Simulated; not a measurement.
# Cl2FGeO radical: trial inputs and their diagnosis

Aim: try 3 inputs for Cl2FGeO radical as typed, read how each ends, and find what has to change.

Program: an electronic-structure code, Gaussian basis. Level of theory: the settings change from run to run. These are calculated values, not measurements.

## Step 1: The relaxed structure

The structure was relaxed beforehand with PBE0-D4 in a triple-zeta def2 set.

5 atoms, charge 0, spin multiplicity 2.

Atoms are counted from 1 here; the program's logs count them from 0.

Bond lengths: O1–Ge2 1.774 Å, Ge2–F3 1.711 Å, Ge2–Cl4 2.103 Å, Ge2–Cl5 2.103 Å. Angles: O1–Ge2–F3 110.7°, O1–Ge2–Cl4 108.1°, O1–Ge2–Cl5 108.1°, F3–Ge2–Cl4 107.7°, F3–Ge2–Cl5 107.7°, Cl4–Ge2–Cl5 114.7°.

## Step 2: Try 1

The input, in.yaml:

```yaml
crystal:
  periodic: [false, false, false]
  atoms:
    - {symbol: O, position_ang: [1.076296, -1.300424, 0.666423]}
    - {symbol: Ge, position_ang: [0.006550, -0.028032, 0.047925]}
    - {symbol: F, position_ang: [-0.974929, 0.598141, 1.301581]}
    - {symbol: Cl, position_ang: [-1.265266, -0.886537, -1.389943]}
    - {symbol: Cl, position_ang: [1.207250, 1.543151, -0.667385]}
basis:
  gaussian: {orbitals: def2-mTZVP}
magnetization: {spin_polarized: true, initial_magnetization: 9}
hamiltonian: {xc: {name: wPBEh}}
output: {forces: true}
```

Run with:

```console
$ dft run in.yaml --threads 4 --pin off --events-out ev --progress --plain --max-ram 10444MiB
```

The program printed:

```text
Functional definition: wPBEh
  name "wPBEh"
  cite "Heyd, Scuseria & Ernzerhof, J. Chem. Phys. 118, 8207 (2003) doi:10.1063/1.1564060"
  cite "Krukau, Vydrov, Izmaylov & Scuseria, J. Chem. Phys. 125, 224106 (2006) doi:10.1063/1.2404663"
  cite "Heyd & Scuseria, J. Chem. Phys. 120, 7274 (2004) doi:10.1063/1.1668634"
  cite "Ernzerhof & Perdew, J. Chem. Phys. 109, 3313 (1998) doi:10.1063/1.476928"
  cite "Perdew, Burke & Ernzerhof, Phys. Rev. Lett. 77, 3865 (1996) doi:10.1103/PhysRevLett.77.3865"
  parent pbe
  parameter a = 0.25
  parameter omega = 0.11/bohr
  exchange = wpbe_x - a*pbe_x_sr(omega) + a*exact_x_sr(omega)
  correlation = pbe_c
1064 factors; integrals over basis functions are off by at most 8.4e-4 eV
77 factors; integrals over basis functions are off by at most 3.3e-7 eV
mean field evaluation 1: about -86256.8927 eV, gradient 6.1e1 eV
mean field evaluation 2: about -85991.8425 eV, gradient 2.1e2 eV
mean field evaluation 4: about -86268.0177 eV, gradient 4.5e1 eV
mean field evaluation 8: about -86279.9883 eV, gradient 6.1e0 eV
mean field evaluation 16: about -86280.3429 eV, gradient 5.4e-2 eV
mean field evaluation 32: about -86276.5443 eV, gradient 2.5e1 eV
mean field evaluation 64: about -86280.2154 eV, gradient 3.5e-1 eV
mean field -86280.34316960 eV, -3170.7441285658 hartree, gradient 3.2e-8 eV, S^2 24.761485; 8 other end points of the search recorded, 0 dependent functions left out
the calculation of the forces begins
reference -86280.34320817 eV, -3170.7441299832 hartree; 46, 37 occupied and 77, 86 virtual orbitals, 1064 factors
Total energy: -86280.34320817 eV, -3170.7441299832 hartree
Atom 0 at     1.076296    -1.300424     0.666423 Å, force     6.658599    -7.955831     3.969587 eV/Å
Atom 1 at     0.006550    -0.028032     0.047925 Å, force     0.079727     0.506535    -1.984338 eV/Å
Atom 2 at    -0.974929     0.598141     1.301581 Å, force    -6.169958     3.978228     7.740010 eV/Å
Atom 3 at    -1.265266    -0.886537    -1.389943 Å, force    -5.903693    -3.786777    -6.504698 eV/Å
Atom 4 at     1.207250     1.543151    -0.667385 Å, force     5.335325     7.257845    -3.220561 eV/Å
Dipole moment:     0.150759    -0.054676    -0.331599 e Å
```

Run time: 20 s. Hardware: 4 threads of Arm Neoverse V2, shared host; peak memory 0.53 GiB.

**Diagnosis.** The run converged, but a converged run isn't a right one. The spin is set far too high for this molecule. It asks for 9 unpaired electrons; the ground state has 1. Its energy belongs to an excited spin state, not the ground state. To mend it, set initial_magnetization back to that of the ground state.

## Step 3: Try 2

The input, in.yaml:

```yaml
crystal:
  periodic: [false, false, false]
  atoms:
    - {symbol: O, position_ang: [0.753407, -0.780254, 0.466496]}
    - {symbol: Ge, position_ang: [0.003930, -0.019622, 0.028755]}
    - {symbol: F, position_ang: [-0.682450, 0.358885, 0.780949]}
    - {symbol: Cl, position_ang: [-0.885687, -0.620576, -0.972960]}
    - {symbol: Cl, position_ang: [0.724350, 0.925891, -0.400431]}
basis:
  gaussian: {orbitals: STO-3G}
magnetization: {spin_polarized: true, initial_magnetization: 1}
hamiltonian: {xc: {name: B3LYP5}}
accuracy: high
```

Same command.

The program printed:

```text
Functional definition: B3LYP5
  name "B3LYP5"
  cite "Stephens, Devlin, Chabalowski & Frisch, J. Phys. Chem. 98, 11623 (1994) doi:10.1021/j100096a001"
  cite "Becke, Phys. Rev. A 38, 3098 (1988) doi:10.1103/PhysRevA.38.3098"
  cite "Lee, Yang & Parr, Phys. Rev. B 37, 785 (1988) doi:10.1103/PhysRevB.37.785"
  cite "Vosko, Wilk & Nusair, Can. J. Phys. 58, 1200 (1980) doi:10.1139/p80-159"
  parameter a0 = 0.2
  parameter ax = 0.72
  parameter ac = 0.81
  exchange = (1 - a0 - ax)*slater_x + ax*b88_x + a0*exact_x
  correlation = (1 - ac)*vwn5_c + ac*lyp_c
989 factors; integrals over basis functions are off by at most 2.4e-8 eV
mean field evaluation 1: about -85203.5382 eV, gradient 8.3e1 eV
mean field evaluation 2: about -85213.9110 eV, gradient 5.8e1 eV
mean field evaluation 4: about -85231.6510 eV, gradient 1.1e1 eV
mean field evaluation 8: about -85232.4565 eV, gradient 2.2e-1 eV
mean field evaluation 16: about -85232.4611 eV, gradient 6.1e-5 eV
mean field -85232.46111410 eV, -3132.2351733062 hartree, gradient 2.0e-8 eV, S^2 0.750495; 0 other end points of the search recorded, 0 dependent functions left out
reference -85232.46113702 eV, -3132.2351741484 hartree; 42, 41 occupied and 4, 5 virtual orbitals, 989 factors
Total energy: -85232.46113702 eV, -3132.2351741484 hartree
```

Run time: 2 s. Hardware: 4 threads of Arm Neoverse V2, shared host; peak memory 0.39 GiB.

What is wrong: It ended without an error, which proves nothing about the input. The geometry is squeezed well below its size. The shortest distance is 1.09 Å (Ge2–F3), against 1.71 Å in the relaxed molecule. Its energy is no property of the relaxed molecule. Cure: use the relaxed coordinates.

## Step 4: Try 3

The input, in.yaml:

```yaml
crystal:
  periodic: [false, false, false]
  atoms:
    - {symbol: O, position_ang: [0.965812, -1.179096, 0.799913]}
    - {symbol: Ge, position_ang: [0.086707, -0.016977, 0.067515]}
    - {symbol: F, position_ang: [-1.135849, 0.581405, 1.221064]}
    - {symbol: Cl, position_ang: [-1.356723, -0.857598, -1.415076]}
    - {symbol: Cl, position_ang: [1.226957, 1.631082, -0.799719]}
basis:
  gaussian: {orbitals: cc-pVDZ, fitting: {mean_field: def2-universal-jkfit}}
magnetization: {spin_polarized: true, initial_magnetization: 1}
hamiltonian: {xc: {name: wB97}}
relax: {f_tol: 0.0001, max_steps: 2}
```

The command is unchanged.

The program printed:

```text
Functional definition: wB97
  name "wB97"
  cite "Chai & Head-Gordon, J. Chem. Phys. 128, 084106 (2008) doi:10.1063/1.2834918"
  cite "Becke, J. Chem. Phys. 107, 8554 (1997) doi:10.1063/1.475007"
  parameter omega = 0.4/bohr
  parameter cx1 = 1.13116
  parameter cx2 = -2.74915
  parameter cx3 = 12.0900
  parameter cx4 = -5.71642
  parameter css1 = -2.55352
  parameter css2 = 11.8926
  parameter css3 = -26.9452
  parameter css4 = 17.0927
  parameter cos1 = 3.99051
  parameter cos2 = -17.0066
  parameter cos3 = 1.07292
  parameter cos4 = 8.88211
  # The coefficients of nought are those of the uniform gas.
  exchange = spin_sum(e_x_unif_sr(omega)*poly(b97_u_x, 1, cx1, cx2, cx3, cx4)) + exact_x_lr(omega)
  correlation = spin_sum(e_c_pw_same_spin*poly(b97_u_same, 1, css1, css2, css3, css4))
      + integral(e_c_pw_opposite_spin*poly(b97_u_opposite, 1, cos1, cos2, cos3, cos4))
676 factors; integrals over basis functions are off by at most 1.8e-1 eV
676 factors; integrals over basis functions are off by at most 5.2e-7 eV
mean field evaluation 1: about -86319.1402 eV, gradient 4.7e1 eV
mean field evaluation 2: about -86283.5411 eV, gradient 1.0e2 eV
mean field evaluation 4: about -86328.8206 eV, gradient 1.5e1 eV
mean field evaluation 8: about -86330.7780 eV, gradient 2.1e0 eV
mean field evaluation 16: about -86330.8518 eV, gradient 2.2e-2 eV
mean field evaluation 32: about -86330.8524 eV, gradient 1.3e-5 eV
mean field -86330.85240538 eV, -3172.6003087442 hartree, gradient 2.8e-7 eV, S^2 0.753910; 2 other end points of the search recorded, 0 dependent functions left out
the calculation of the forces begins
reference -86330.85239812 eV, -3172.6003084776 hartree; 42, 41 occupied and 49, 50 virtual orbitals, 676 factors
relax step   1: F+E_penalty+E_count = -86330.85240538 eV  Δ(F+E_penalty+E_count) = +0.000e0 eV  max|allowed force component| = 5.500e0 eV/Å  Δτ_max = 0.0000 Å  (182 SCF iters, accepted)
these checks for a lower state are left out or cut short: starts, cluster_reference, orbital_swaps, neighbouring_geometries, increment
676 factors; integrals over basis functions are off by at most 1.8e-1 eV
676 factors; integrals over basis functions are off by at most 4.9e-7 eV
mean field evaluation 64: about -86331.4702 eV, gradient 8.1e-6 eV
mean field -86331.47022542 eV, -3172.6230132117 hartree, gradient 1.6e-7 eV, S^2 0.753805; 0 other end points of the search recorded, 0 dependent functions left out
the calculation of the forces begins
reference -86331.47021825 eV, -3172.6230129484 hartree; 42, 41 occupied and 49, 50 virtual orbitals, 676 factors
relax step   2: F+E_penalty+E_count = -86331.47022542 eV  Δ(F+E_penalty+E_count) = -6.178e-1 eV  max|allowed force component| = 2.211e0 eV/Å  Δτ_max = 0.1951 Å  (130 SCF iters, accepted)
Error: geometry relaxation did not converge after 2 steps: max|allowed force component| = 2.21e0 eV/Å (threshold 1.0e-4). Raise `relax.max_steps` over both its present limit and 2, loosen `relax.f_tol`, or start from a geometry closer to equilibrium. Where this run's directory can be resumed (`checkpoint.write`), a resume goes on for up to `relax.max_steps` more
```

Wall time 41 s (4 threads of Arm Neoverse V2, shared host); peak memory 0.45 GiB.

Diagnosis: It stopped unconverged. The relaxation is allowed too few steps for its threshold. The start was also shaken off the relaxed geometry, so there is far to go. Cure: raise relax.max_steps.

## Step 5: Summary

```csv
try,level,ended,cause,time
1,wPBEh/def2-mTZVP,converged,the spin is set far too high for this molecule,20 s
2,B3LYP5/STO-3G,converged,the geometry is squeezed well below its size,2 s
3,wB97/cc-pVDZ,not converged,the relaxation is allowed too few steps for its threshold,41 s
```

2 converged, 1 not converged. The dangerous case is the input that converges on a wrong geometry, charge, spin, basis or grid: often only a look at the input shows it.
